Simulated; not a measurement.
Runs of the program on Rb3Ba. It takes space group I4/mmm (No. 139, tetragonal). Conventional cell: a = 6.743 Å, b = 6.743 Å, c = 14.743 Å, α = 90.00°, β = 90.00°, γ = 90.00°. The cell comes from a database or a generator and needn't be the stable form of this composition.

```tsv
level	cutoff (eV)	gap on the mesh (eV)	pressure (GPa)	relaxed volume (Å³/atom)
LDA	420	none	0.0	70.65
r2SCAN	500	none	0.0	86.96
PBEsol	420	none	0.0	77.78
RPBE	420	none	0.0	(b)
PBE	420	none	0.0	83.28
revPBE	420	none	0.0	89.96
BLYP	420	none	0.0	(a)
```

Alike in all rows: task relaxation of cell and atoms; potentials or basis built-in PAW; no spin polarisation; cell relaxed; k mesh 6 × 6 × 6; smearing fermi-dirac 0.05 eV.

Q: Fill in the values left out.

A: (a) 88.99; (b) 91.96.

Caveats: the plane-wave basis is chosen anew once the cell has moved, so the energies of steps on either side of that aren't comparable; the PAW data sets come from PBE, with cores solved anew for the run's functional, which leaves a small shift of forces and pressure (some runs); the volume moved by over 15 % (some runs).

A k mesh can miss the band edges, and the runs leave out spin-orbit coupling on Ba, Rb.

A gap of «none» marks a metal or a gap under the smearing width.

Wall time of the runs with 4 atoms in the input: PBEsol cell relaxation, 31 s; PBE cell relaxation, 34 s; revPBE cell relaxation, 37 s; LDA cell relaxation, 42 s; RPBE cell relaxation, 43 s; BLYP cell relaxation, 65 s; r2SCAN cell relaxation, 1.8 min. They ran on 2 threads of Arm Neoverse V1. This isn't a like-for-like benchmark. The hosts were shared, so the times are rough. The program was a development build.
